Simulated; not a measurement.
# WClO (doublet): PBE, r2SCAN, PBE0, B3LYP, wB97M-V, B2PLYP, RPA-PBE over vertical spin and charge gaps, def2-SVP

How well do these functionals follow the top wave-function level for WClO (doublet) over vertical spin and charge gaps?

The runs use an electronic-structure code, Gaussian basis; def2-SVP, all electrons in the functionals, frozen cores in the correlation of double hybrids and RPA.

To be run: PBE, r2SCAN, PBE0, B3LYP, wB97M-V, B2PLYP, RPA-PBE, at charge 0, doublet; charge 0, quartet; charge 1, singlet; charge 1, triplet.

5 further runs of the same task are left out: 5 set aside as unsound or not needed.

### Step 1. The system

The geometry is a PBE0/def2-TZVP stationary point (not a proven minimum). No spin-orbit coupling is included. Elements past krypton take def2 core potentials.

3 atoms, charge 0, spin multiplicity 2.

Atoms are counted from 1 here; the program's logs count them from 0.

Bond lengths: W1–O2 1.680 Å, W1–Cl3 2.268 Å. Angles: O2–W1–Cl3 130.7°.

No dispersion term is added; wB97M-V holds VV10 nonlocal correlation. B3LYP takes the VWN-RPA correlation.

The geometry shown and the zero of energy belong to the point charge 0, doublet. The yardstick, UCCSD(T), and other wave-function levels (R restricted, U unrestricted, valence and pair active spaces) come from earlier runs.

### Step 2. PBE, charge 0, doublet

Input file in.yaml:

```yaml
crystal:
  periodic: [false, false, false]
  atoms:
    - {symbol: W, position_ang: [0.000000, -0.132791, -0.247582]}
    - {symbol: O, position_ang: [0.000000, 0.925996, -1.552135]}
    - {symbol: Cl, position_ang: [0.000000, 0.270696, 1.984279]}
basis:
  gaussian: {orbitals: def2-SVP}
magnetization: {spin_polarized: true, initial_magnetization: 1}
hamiltonian: {xc: {name: PBE}}
output: {orbitals: {seedname: orbitals}}
```

Started as:

```sh
$ dft run in.yaml --threads 1 --pin off --events-out ev --progress --plain --max-ram 4096MiB --backend cpu
```

What it wrote (excerpt; [...] marks lines left out):

```text
Functional definition: PBE
  name "PBE"
  cite "Perdew, Burke & Ernzerhof, Phys. Rev. Lett. 77, 3865 (1996) doi:10.1103/PhysRevLett.77.3865"
  parent pbe
[...]
645 factors; their error is unknown
[...]
mean field -16384.01701270 eV, -602.1015197312 hartree, gradient 6.8e-6 eV, S^2 1.545173; 14 other end points of the search recorded, 0 dependent functions left out
reference -16384.01705673 eV, -602.1015213491 hartree; 20, 19 occupied and 44, 45 virtual orbitals, 645 factors
Total energy: -16384.01705673 eV, -602.1015213491 hartree
```

It took 19 s on 1 thread of AMD EPYC 7R13, shared host.

From the report: ⟨S²⟩ of the determinant 1.545 (pure doublet: 0.75). The determinant is far from a pure spin state, so its energy mixes those of several spin states (harmless only where they are near-degenerate, as at dissociation).

### Step 3. PBE, charge 0, quartet

in.yaml, as its differences from that of step 2:

```diff
@@ -8,3 +8,3 @@
   gaussian: {orbitals: def2-SVP}
-magnetization: {spin_polarized: true, initial_magnetization: 1}
+magnetization: {spin_polarized: true, initial_magnetization: 3}
 hamiltonian: {xc: {name: PBE}}
```

Same command.

What it wrote (excerpt; [...] marks lines left out):

```text
Functional definition: PBE
  name "PBE"
  cite "Perdew, Burke & Ernzerhof, Phys. Rev. Lett. 77, 3865 (1996) doi:10.1103/PhysRevLett.77.3865"
  parent pbe
[...]
645 factors; their error is unknown
[...]
mean field -16384.44637085 eV, -602.1172983520 hartree, gradient 1.0e-5 eV, S^2 3.767639; 3 other end points of the search recorded, 0 dependent functions left out
reference -16384.44641603 eV, -602.1173000126 hartree; 21, 18 occupied and 43, 46 virtual orbitals, 645 factors
Total energy: -16384.44641603 eV, -602.1173000126 hartree
```

Wall time 4 s (1 thread of AMD EPYC 7R13, shared host).

From the report: ⟨S²⟩ of the determinant 3.768 (pure quartet: 3.75).

From charge 0, doublet: -41.4 kJ/mol.

### Step 4. PBE, charge 1, singlet

in.yaml, as its differences from that of step 3:

```diff
@@ -8,3 +8,4 @@
   gaussian: {orbitals: def2-SVP}
-magnetization: {spin_polarized: true, initial_magnetization: 3}
+total_charge: 1
+magnetization: {spin_polarized: true, initial_magnetization: 0}
 hamiltonian: {xc: {name: PBE}}
```

The command is unchanged.

What it wrote (excerpt; [...] marks lines left out):

```text
Functional definition: PBE
  name "PBE"
  cite "Perdew, Burke & Ernzerhof, Phys. Rev. Lett. 77, 3865 (1996) doi:10.1103/PhysRevLett.77.3865"
  parent pbe
[...]
645 factors; their error is unknown
[...]
mean field -16375.52933603 eV, -601.7896033667 hartree, gradient 5.6e-6 eV, S^2 0.999567; 18 other end points of the search recorded, 0 dependent functions left out
reference -16375.52938361 eV, -601.7896051154 hartree; 19, 19 occupied and 45, 45 virtual orbitals, 645 factors
Total energy: -16375.52938361 eV, -601.7896051154 hartree
```

Run time: 26 s. Hardware: 1 thread of AMD EPYC 7R13, shared host.

From the report: ⟨S²⟩ of the determinant 1.000 (pure singlet: 0.00). The determinant is far from a pure spin state, so its energy mixes those of several spin states (harmless only where they are near-degenerate, as at dissociation).

From charge 0, doublet: +818.9 kJ/mol.

### Step 5. PBE, charge 1, triplet

in.yaml, as its differences from that of step 4:

```diff
@@ -9,3 +9,3 @@
 total_charge: 1
-magnetization: {spin_polarized: true, initial_magnetization: 0}
+magnetization: {spin_polarized: true, initial_magnetization: 2}
 hamiltonian: {xc: {name: PBE}}
```

The command is unchanged.

What it wrote (excerpt; [...] marks lines left out):

```text
Functional definition: PBE
  name "PBE"
  cite "Perdew, Burke & Ernzerhof, Phys. Rev. Lett. 77, 3865 (1996) doi:10.1103/PhysRevLett.77.3865"
  parent pbe
[...]
645 factors; their error is unknown
[...]
mean field -16375.91063755 eV, -601.8036159391 hartree, gradient 2.8e-5 eV, S^2 2.026025; 5 other end points of the search recorded, 0 dependent functions left out
reference -16375.91068559 eV, -601.8036177046 hartree; 20, 18 occupied and 44, 46 virtual orbitals, 645 factors
Total energy: -16375.91068559 eV, -601.8036177046 hartree
```

It took 5.5 s on 1 thread of AMD EPYC 7R13, shared host.

From the report: ⟨S²⟩ of the determinant 2.026 (pure triplet: 2.00).

From charge 0, doublet: +782.1 kJ/mol.

### Step 6. r2SCAN, charge 0, doublet

Input file in.yaml:

```yaml
crystal:
  periodic: [false, false, false]
  atoms:
    - {symbol: W, position_ang: [0.000000, -0.132791, -0.247582]}
    - {symbol: O, position_ang: [0.000000, 0.925996, -1.552135]}
    - {symbol: Cl, position_ang: [0.000000, 0.270696, 1.984279]}
basis:
  gaussian: {orbitals: def2-SVP}
magnetization: {spin_polarized: true, initial_magnetization: 1}
hamiltonian: {xc: {name: r2SCAN}}
output: {forces: true}
```

The command is unchanged.

What it wrote:

```text
Functional definition: r2SCAN
  name "r2SCAN"
  cite "Furness, Kaplan, Ning, Perdew & Sun, J. Phys. Chem. Lett. 11, 8208 (2020) doi:10.1021/acs.jpclett.0c02405"
  cite "Furness, Kaplan, Ning, Perdew & Sun, J. Phys. Chem. Lett. 11, 9248 (2020) doi:10.1021/acs.jpclett.0c03077"
  parent r2scan
  parameter k0 = 0.174
  parameter k1 = 0.065
  parameter a1 = 4.9479
  exchange = r2scan_x(k0 = k0, k1 = k1, a1 = a1)
  correlation = r2scan_c
645 factors; their error is unknown
mean field evaluation 1: about -16381.6025 eV, gradient 4.3e1 eV
mean field evaluation 2: about -16208.5625 eV, gradient 1.6e2 eV
mean field evaluation 4: about -16385.4407 eV, gradient 2.4e1 eV
mean field evaluation 8: about -16389.3263 eV, gradient 6.1e-1 eV
mean field evaluation 16: about -16389.3071 eV, gradient 2.2e-3 eV
mean field evaluation 32: about -16387.7288 eV, gradient 8.7e0 eV
mean field evaluation 64: about -16389.2435 eV, gradient 7.1e-2 eV
mean field evaluation 96: about -16387.7288 eV, gradient 8.7e0 eV
mean field evaluation 128: about -16389.3071 eV, gradient 4.2e-6 eV
mean field -16389.30705203 eV, -602.2959250908 hartree, gradient 4.2e-6 eV, S^2 1.642168; 11 other end points of the search recorded, 0 dependent functions left out
the calculation of the forces begins
reference -16389.30707815 eV, -602.2959260506 hartree; 20, 19 occupied and 44, 45 virtual orbitals, 645 factors
Total energy: -16389.30707815 eV, -602.2959260506 hartree
Atom 0 at     0.000000    -0.132791    -0.247582 Å, force    -0.000000    -0.579314     0.223070 eV/Å
Atom 1 at     0.000000     0.925996    -1.552135 Å, force    -0.000000     0.519259    -0.691838 eV/Å
Atom 2 at     0.000000     0.270696     1.984279 Å, force     0.000000     0.060055     0.468768 eV/Å
Dipole moment:     0.000000    -0.328281     0.072078 e Å
```

Run time: 42 s. Hardware: 1 thread of AMD EPYC 7R13, shared host.

From the report: ⟨S²⟩ of the determinant 1.642 (pure doublet: 0.75). The determinant is far from a pure spin state, so its energy mixes those of several spin states (harmless only where they are near-degenerate, as at dissociation).

### Step 7. r2SCAN, charge 0, quartet

in.yaml, as its differences from that of step 6:

```diff
@@ -8,3 +8,3 @@
   gaussian: {orbitals: def2-SVP}
-magnetization: {spin_polarized: true, initial_magnetization: 1}
+magnetization: {spin_polarized: true, initial_magnetization: 3}
 hamiltonian: {xc: {name: r2SCAN}}
```

Same command.

What it wrote:

```text
Functional definition: r2SCAN
  name "r2SCAN"
  cite "Furness, Kaplan, Ning, Perdew & Sun, J. Phys. Chem. Lett. 11, 8208 (2020) doi:10.1021/acs.jpclett.0c02405"
  cite "Furness, Kaplan, Ning, Perdew & Sun, J. Phys. Chem. Lett. 11, 9248 (2020) doi:10.1021/acs.jpclett.0c03077"
  parent r2scan
  parameter k0 = 0.174
  parameter k1 = 0.065
  parameter a1 = 4.9479
  exchange = r2scan_x(k0 = k0, k1 = k1, a1 = a1)
  correlation = r2scan_c
645 factors; their error is unknown
mean field evaluation 1: about -16382.7984 eV, gradient 4.2e1 eV
mean field evaluation 2: about -16236.3333 eV, gradient 1.6e2 eV
mean field evaluation 4: about -16389.2442 eV, gradient 9.9e0 eV
mean field evaluation 8: about -16389.8103 eV, gradient 1.0e-1 eV
mean field evaluation 16: about -16389.7717 eV, gradient 1.1e-3 eV
mean field -16389.77165116 eV, -602.3129987938 hartree, gradient 8.7e-5 eV, S^2 3.777726; 0 other end points of the search recorded, 0 dependent functions left out
the calculation of the forces begins
reference -16389.77167898 eV, -602.3129998162 hartree; 21, 18 occupied and 43, 46 virtual orbitals, 645 factors
Total energy: -16389.77167898 eV, -602.3129998162 hartree
Atom 0 at     0.000000    -0.132791    -0.247582 Å, force    -0.000000    -0.500640     0.249027 eV/Å
Atom 1 at     0.000000     0.925996    -1.552135 Å, force    -0.000000     0.551757    -1.119193 eV/Å
Atom 2 at     0.000000     0.270696     1.984279 Å, force     0.000000    -0.051117     0.870166 eV/Å
Dipole moment:     0.000000    -0.368229     0.045201 e Å
```

Wall time 5.5 s (1 thread of AMD EPYC 7R13, shared host).

From the report: ⟨S²⟩ of the determinant 3.778 (pure quartet: 3.75).

From charge 0, doublet: -44.8 kJ/mol.

### Step 8. r2SCAN, charge 1, singlet

in.yaml, as its differences from that of step 7:

```diff
@@ -8,4 +8,4 @@
   gaussian: {orbitals: def2-SVP}
-magnetization: {spin_polarized: true, initial_magnetization: 3}
+total_charge: 1
+magnetization: {spin_polarized: true, initial_magnetization: 0}
 hamiltonian: {xc: {name: r2SCAN}}
-output: {forces: true}
```

Launched as before.

What it wrote (excerpt; [...] marks lines left out):

```text
Functional definition: r2SCAN
  name "r2SCAN"
  cite "Furness, Kaplan, Ning, Perdew & Sun, J. Phys. Chem. Lett. 11, 8208 (2020) doi:10.1021/acs.jpclett.0c02405"
  cite "Furness, Kaplan, Ning, Perdew & Sun, J. Phys. Chem. Lett. 11, 9248 (2020) doi:10.1021/acs.jpclett.0c03077"
  parent r2scan
[...]
645 factors; their error is unknown
[...]
mean field -16380.63786812 eV, -601.9773384582 hartree, gradient 6.9e-6 eV, S^2 1.001768; 13 other end points of the search recorded, 0 dependent functions left out
reference -16380.63789539 eV, -601.9773394606 hartree; 19, 19 occupied and 45, 45 virtual orbitals, 645 factors
Total energy: -16380.63789539 eV, -601.9773394606 hartree
```

Run time: 45 s. Hardware: 1 thread of AMD EPYC 7R13, shared host.

From the report: ⟨S²⟩ of the determinant 1.002 (pure singlet: 0.00). The determinant is far from a pure spin state, so its energy mixes those of several spin states (harmless only where they are near-degenerate, as at dissociation).

From charge 0, doublet: +836.4 kJ/mol.

### Step 9. r2SCAN, charge 1, triplet

in.yaml, as its differences from that of step 8:

```diff
@@ -9,3 +9,3 @@
 total_charge: 1
-magnetization: {spin_polarized: true, initial_magnetization: 0}
+magnetization: {spin_polarized: true, initial_magnetization: 2}
 hamiltonian: {xc: {name: r2SCAN}}
```

Launched as before.

What it wrote (excerpt; [...] marks lines left out):

```text
Functional definition: r2SCAN
  name "r2SCAN"
  cite "Furness, Kaplan, Ning, Perdew & Sun, J. Phys. Chem. Lett. 11, 8208 (2020) doi:10.1021/acs.jpclett.0c02405"
  cite "Furness, Kaplan, Ning, Perdew & Sun, J. Phys. Chem. Lett. 11, 9248 (2020) doi:10.1021/acs.jpclett.0c03077"
  parent r2scan
[...]
645 factors; their error is unknown
[...]
mean field -16380.99717213 eV, -601.9905426373 hartree, gradient 6.9e-6 eV, S^2 2.041088; 5 other end points of the search recorded, 0 dependent functions left out
reference -16380.99720010 eV, -601.9905436650 hartree; 20, 18 occupied and 44, 46 virtual orbitals, 645 factors
Total energy: -16380.99720010 eV, -601.9905436650 hartree
```

Run time: 13 s. Hardware: 1 thread of AMD EPYC 7R13, shared host.

From the report: ⟨S²⟩ of the determinant 2.041 (pure triplet: 2.00).

From charge 0, doublet: +801.8 kJ/mol.

### Step 10. PBE0, charge 0, doublet

in.yaml, as its differences from that of step 9:

```diff
@@ -8,4 +8,4 @@
   gaussian: {orbitals: def2-SVP}
-total_charge: 1
-magnetization: {spin_polarized: true, initial_magnetization: 2}
-hamiltonian: {xc: {name: r2SCAN}}
+magnetization: {spin_polarized: true, initial_magnetization: 1}
+hamiltonian: {xc: {name: PBE0}}
+output: {forces: true, orbitals: {seedname: orbitals}}
```

The command is unchanged.

What it wrote:

```text
Functional definition: PBE0
  name "PBE0"
  cite "Adamo & Barone, J. Chem. Phys. 110, 6158 (1999) doi:10.1063/1.478522"
  cite "Perdew, Burke & Ernzerhof, Phys. Rev. Lett. 77, 3865 (1996) doi:10.1103/PhysRevLett.77.3865"
  parent pbe
  parameter a = 0.25
  parameter kappa = 0.804
  parameter beta = 0.06672455060314922
  exchange = (1 - a)*pbe_x(kappa = kappa, mu = beta*pi^2/3) + a*exact_x
  correlation = pbe_c(beta = beta)
601 factors; integrals over basis functions are off by at most 8.9e-4 eV
mean field evaluation 1: about -16375.8161 eV, gradient 4.2e1 eV
mean field evaluation 2: about -16232.7746 eV, gradient 1.7e2 eV
mean field evaluation 4: about -16382.5439 eV, gradient 6.0e0 eV
mean field evaluation 8: about -16382.8732 eV, gradient 8.1e-1 eV
mean field evaluation 16: about -16383.2297 eV, gradient 1.1e-1 eV
mean field evaluation 32: about -16383.1730 eV, gradient 1.8e0 eV
mean field -16383.22993023 eV, -602.0725949837 hartree, gradient 6.7e-6 eV, S^2 1.622812; 4 other end points of the search recorded, 0 dependent functions left out
the calculation of the forces begins
reference -16383.22996375 eV, -602.0725962158 hartree; 20, 19 occupied and 44, 45 virtual orbitals, 601 factors
Total energy: -16383.22996375 eV, -602.0725962158 hartree
Atom 0 at     0.000000    -0.132791    -0.247582 Å, force     0.000000    -0.118962    -0.142173 eV/Å
Atom 1 at     0.000000     0.925996    -1.552135 Å, force     0.000000     0.091208    -0.174593 eV/Å
Atom 2 at     0.000000     0.270696     1.984279 Å, force    -0.000000     0.027753     0.316766 eV/Å
Dipole moment:     0.000000    -0.365109     0.077290 e Å
```

It took 13 s on 1 thread of AMD EPYC 7R13, shared host.

From the report: ⟨S²⟩ of the determinant 1.623 (pure doublet: 0.75). The determinant is far from a pure spin state, so its energy mixes those of several spin states (harmless only where they are near-degenerate, as at dissociation).

The fields below are evaluated on a grid from the run's orbitals.

Frontier orbitals at PBE0/def2-SVP (alpha spin), with the share of their density that lies nearest to each atom:

| orbital | energy (eV) | lies on |
| --- | --- | --- |
| HOMO | -6.64 | W1 77 %; O2 15 %; Cl3 8 % |
| LUMO | -3.52 | W1 91 % |

ELF in a plane through or near 3 of the atoms.

Ten even steps from ' ' (0.00) to '@' (0.90):
```
                  ..::::::::::..                        
                ..::--======--::..                      
                ..--==++++++==--..                      
                ..::----====--::                        
                ......::----::..      ......            
                      ..--==--..    ::==++==::..        
            ..::::  ..--####**==..::++####**==::..      
          ..--++++..::##%%##@@%%::--##%%%%%%**==::      
        ..--**%%%%**--##..  %%##::##%%**%%@@%%**==..    
        ..==%%@@@@%%**++%%##%%++==%%++====%%@@##==::    
        ::==%%@@++==%%++**##++--**%%--%%==**@@##==::    
        ::==@@@@++--%%++::--::::##%%--**::##@@##==::    
        ..--%%@@@@@@%%++::....::**%%@@##@@@@%%**--..    
          ::**%%%%%%**==........++##@@@@@@%%**==::      
          ..==++**++==::        --**##%%####++--..      
            ..------..          ::==++**++++--..        
                ..                ..::----::            
                                                        
                                                        
                                                        
```
The map spans 9.0 Å across and 6.3 Å up, centred on the molecule. Atoms in the plane (x, y in Å): W1 (-0.2, 0.5), O2 (-1.7, -0.3), Cl3 (1.9, -0.2).

On the surface of density 0.002 e/bohr³ the electrostatic potential runs from -1.09 V near O2 to 2.25 V near W1.

The spin density lies nearest to W1 88 %; O2 7 %.

### Step 11. PBE0, charge 0, quartet

in.yaml, as its differences from that of step 10:

```diff
@@ -8,3 +8,3 @@
   gaussian: {orbitals: def2-SVP}
-magnetization: {spin_polarized: true, initial_magnetization: 1}
+magnetization: {spin_polarized: true, initial_magnetization: 3}
 hamiltonian: {xc: {name: PBE0}}
```

Launched as before.

What it wrote:

```text
Functional definition: PBE0
  name "PBE0"
  cite "Adamo & Barone, J. Chem. Phys. 110, 6158 (1999) doi:10.1063/1.478522"
  cite "Perdew, Burke & Ernzerhof, Phys. Rev. Lett. 77, 3865 (1996) doi:10.1103/PhysRevLett.77.3865"
  parent pbe
  parameter a = 0.25
  parameter kappa = 0.804
  parameter beta = 0.06672455060314922
  exchange = (1 - a)*pbe_x(kappa = kappa, mu = beta*pi^2/3) + a*exact_x
  correlation = pbe_c(beta = beta)
601 factors; integrals over basis functions are off by at most 8.9e-4 eV
mean field evaluation 1: about -16377.2465 eV, gradient 4.0e1 eV
mean field evaluation 2: about -16277.5467 eV, gradient 1.5e2 eV
mean field evaluation 4: about -16383.5855 eV, gradient 3.8e0 eV
mean field evaluation 8: about -16383.7751 eV, gradient 3.2e-1 eV
mean field evaluation 16: about -16383.7768 eV, gradient 3.7e-4 eV
mean field -16383.77680926 eV, -602.0926924174 hartree, gradient 5.5e-5 eV, S^2 3.774674; 0 other end points of the search recorded, 0 dependent functions left out
the calculation of the forces begins
reference -16383.77684360 eV, -602.0926936795 hartree; 21, 18 occupied and 43, 46 virtual orbitals, 601 factors
Total energy: -16383.77684360 eV, -602.0926936795 hartree
Atom 0 at     0.000000    -0.132791    -0.247582 Å, force     0.000000     0.004608    -0.182941 eV/Å
Atom 1 at     0.000000     0.925996    -1.552135 Å, force     0.000000     0.083315    -0.577985 eV/Å
Atom 2 at     0.000000     0.270696     1.984279 Å, force    -0.000000    -0.087922     0.760927 eV/Å
Dipole moment:     0.000000    -0.395044     0.052584 e Å
```

Wall time 3.5 s (1 thread of AMD EPYC 7R13, shared host).

From the report: ⟨S²⟩ of the determinant 3.775 (pure quartet: 3.75).

From charge 0, doublet: -52.8 kJ/mol.

Orbitals, density, ELF and potential are computed afterwards from the orbital file.

Frontier orbitals at PBE0/def2-SVP (alpha spin), with the share of their density that lies nearest to each atom:

| orbital | energy (eV) | lies on |
| --- | --- | --- |
| HOMO | -6.56 | W1 76 %; O2 14 %; Cl3 10 % |
| LUMO | -2.48 | W1 66 %; O2 23 %; Cl3 11 % |

ELF in a plane through or near 3 of the atoms.

Ten even steps from '0' (0.00) to '9' (0.90):
```
0000000001222211000000000000
0000000012344432000000000000
0000000123455542100000000000
0000000113455532000000000000
0000000012244421000121000000
0000000011135531002554210000
0000001221147774125776531000
0000013552268798237888642000
0000136886371087278689864100
0000248998658785485448974200
0000258954856863583846975200
0000259953853432683627974200
0000138999852111689799863100
0000026888641111579998642000
0000014565420000367877531000
0000001333200000145655210000
0000000011000000012332000000
0000000000000000000000000000
0000000000000000000000000000
0000000000000000000000000000
```
The map spans 9.0 Å across and 6.3 Å up, centred on the molecule. Atoms in the plane (x, y in Å): W1 (-0.2, 0.5), O2 (-1.7, -0.3), Cl3 (1.9, -0.2).

log10 of the density (e/Å³) in the same plane.

Values, 10 rows by 14 columns:
```
-4.0 -4.0 -3.7 -3.1 -2.7 -2.3 -2.2 -2.3 -2.6 -2.9 -3.4 -4.0 -4.0 -4.0
-4.0 -4.0 -3.4 -2.7 -2.3 -1.8 -1.5 -1.6 -2.1 -2.5 -3.0 -3.6 -4.0 -4.0
-4.0 -3.7 -3.1 -2.3 -1.7 -1.1 -0.6 -0.7 -1.4 -1.7 -1.9 -2.4 -3.2 -4.0
-4.0 -3.6 -2.7 -1.7 -1.2 -0.5  0.5  0.3 -0.8 -0.9 -0.9 -1.5 -2.2 -3.8
-4.0 -3.2 -2.0 -0.8 -0.1  0.1  0.2  0.7 -0.2  0.1  0.1 -0.6 -1.5 -3.0
-4.0 -3.1 -1.7 -0.2  0.9  0.5  0.4  0.3 -0.1  0.5  1.5 -0.3 -1.3 -2.8
-4.0 -3.2 -1.9 -0.5  0.2 -0.1 -0.8 -0.9 -0.6  0.0  0.1 -0.7 -1.5 -3.1
-4.0 -3.8 -2.6 -1.4 -1.0 -1.1 -1.6 -1.7 -1.3 -0.9 -0.8 -1.3 -2.1 -3.7
-4.0 -4.0 -3.6 -2.6 -2.1 -2.2 -2.5 -2.5 -2.2 -1.8 -1.8 -2.3 -3.1 -4.0
-4.0 -4.0 -4.0 -4.0 -3.8 -3.7 -3.7 -3.6 -3.6 -3.4 -3.5 -4.0 -4.0 -4.0
```
The map spans 9.0 Å across and 6.3 Å up, centred on the molecule. Atoms in the plane (x, y in Å): W1 (-0.2, 0.5), O2 (-1.7, -0.3), Cl3 (1.9, -0.2).

On the surface of density 0.002 e/bohr³ the electrostatic potential runs from -1.17 V near O2 to 2.43 V near W1.

The spin density lies nearest to W1 88 %; O2 9 % (both signs).

[end of part 1 of 3]
